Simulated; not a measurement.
SnSe2:

```xyz
3
Lattice="3.8110 0.0000 0.0000 -1.9055 3.3004 0.0000 0.0000 0.0000 6.1360" Properties=species:S:1:pos:R:3 pbc="T T T"
Sn    0.0000    0.0000    0.0000
Se    1.9055    1.1001    4.6081
Se    0.0000    2.2003    1.5279
```

- Program: an electronic-structure code
- Task: relaxation of cell and atoms
- Functional: BLYP
- Potentials or basis: built-in PAW
- Cutoff: 420 eV (not typed: the program's choice for these potentials)
- k mesh: 8 × 8 × 5
- Occupations: fermi-dirac, width 0.05 eV
- Spin: no spin polarisation

At the start: volume 25.73 Å³/atom.

How do energy, volume and symmetry change on relaxing?

It ends after 25 steps and the volume is 42.35 Å³/atom (+64.6 %); space group P-3m1 (No. 164, to 0.05 Å).

Step by step:
```csv
step,energy change (eV),largest force (eV/Å),volume (Å³)
1,0.0000,1.0548,77.18
2,-0.1819,0.9287,88.88
3,-0.2856,0.1402,95.00
4,-0.3269,0.0001,92.72
5,-0.3406,0.0073,93.04
6,-0.3457,0.0185,94.90
7,-0.3494,0.0130,98.74
8,-0.3495,0.0027,98.65
9,-0.3591,0.0067,98.65
10,-0.3639,0.0019,101.73
11,-0.3684,0.0189,105.58
12,-0.3701,0.0181,107.78
13,-0.3705,0.0915,112.49
14,-0.3719,0.0006,112.62
15,-0.3718,0.0030,113.32
16,-0.3719,0.0001,113.05
17,-0.3761,0.0021,113.05
18,-0.3775,0.0078,115.48
19,-0.3790,0.0290,119.52
20,-0.3800,0.0317,123.62
21,-0.3800,0.0181,127.64
22,-0.3799,0.0177,127.90
23,-0.3801,0.0000,127.47
24,-0.3802,0.0007,127.04
25,-0.3828,0.0025,127.04
```

Final structure:
```cif
data_structure
_symmetry_space_group_name_H-M 'P 1'
_symmetry_Int_Tables_number 1
_cell_length_a 3.9796
_cell_length_b 3.9796
_cell_length_c 9.2624
_cell_angle_alpha 90.000
_cell_angle_beta 90.000
_cell_angle_gamma 120.000
_cell_volume 127.04
loop_
_atom_site_label
_atom_site_type_symbol
_atom_site_fract_x
_atom_site_fract_y
_atom_site_fract_z
_atom_site_occupancy
Sn1 Sn 0.00000 0.00000 0.00000 1
Se1 Se 0.66667 0.33333 0.82697 1
Se2 Se 0.33333 0.66667 0.17303 1
```

Caveat: the volume moved by over 15 %; the plane-wave basis is chosen anew once the cell has moved, so the energies of steps on either side of that aren't comparable; this functional lacks dispersion, which binds the layers, so the pressure and a relaxed spacing across them are unreliable, and here the layers came unbound; the volume moved by +65 % from the deposited cell, more than functionals usually miss; the PAW data sets come from PBE, with cores solved anew for the run's functional, which leaves a small shift of forces and pressure.

Run time: the BLYP cell relaxation behind this (3 atoms in its input) needed 4.6 min on 2 threads of Intel Xeon at 2.5 GHz (Skylake/Cascade Lake), with a peak memory of 0.49 GiB. Command: `dft run input.yaml --threads 2 --pin off --max-ram 5632MiB --backend cpu --events-out ev --progress --plain --runs-dir out`. The host was shared, and the program was a development build.
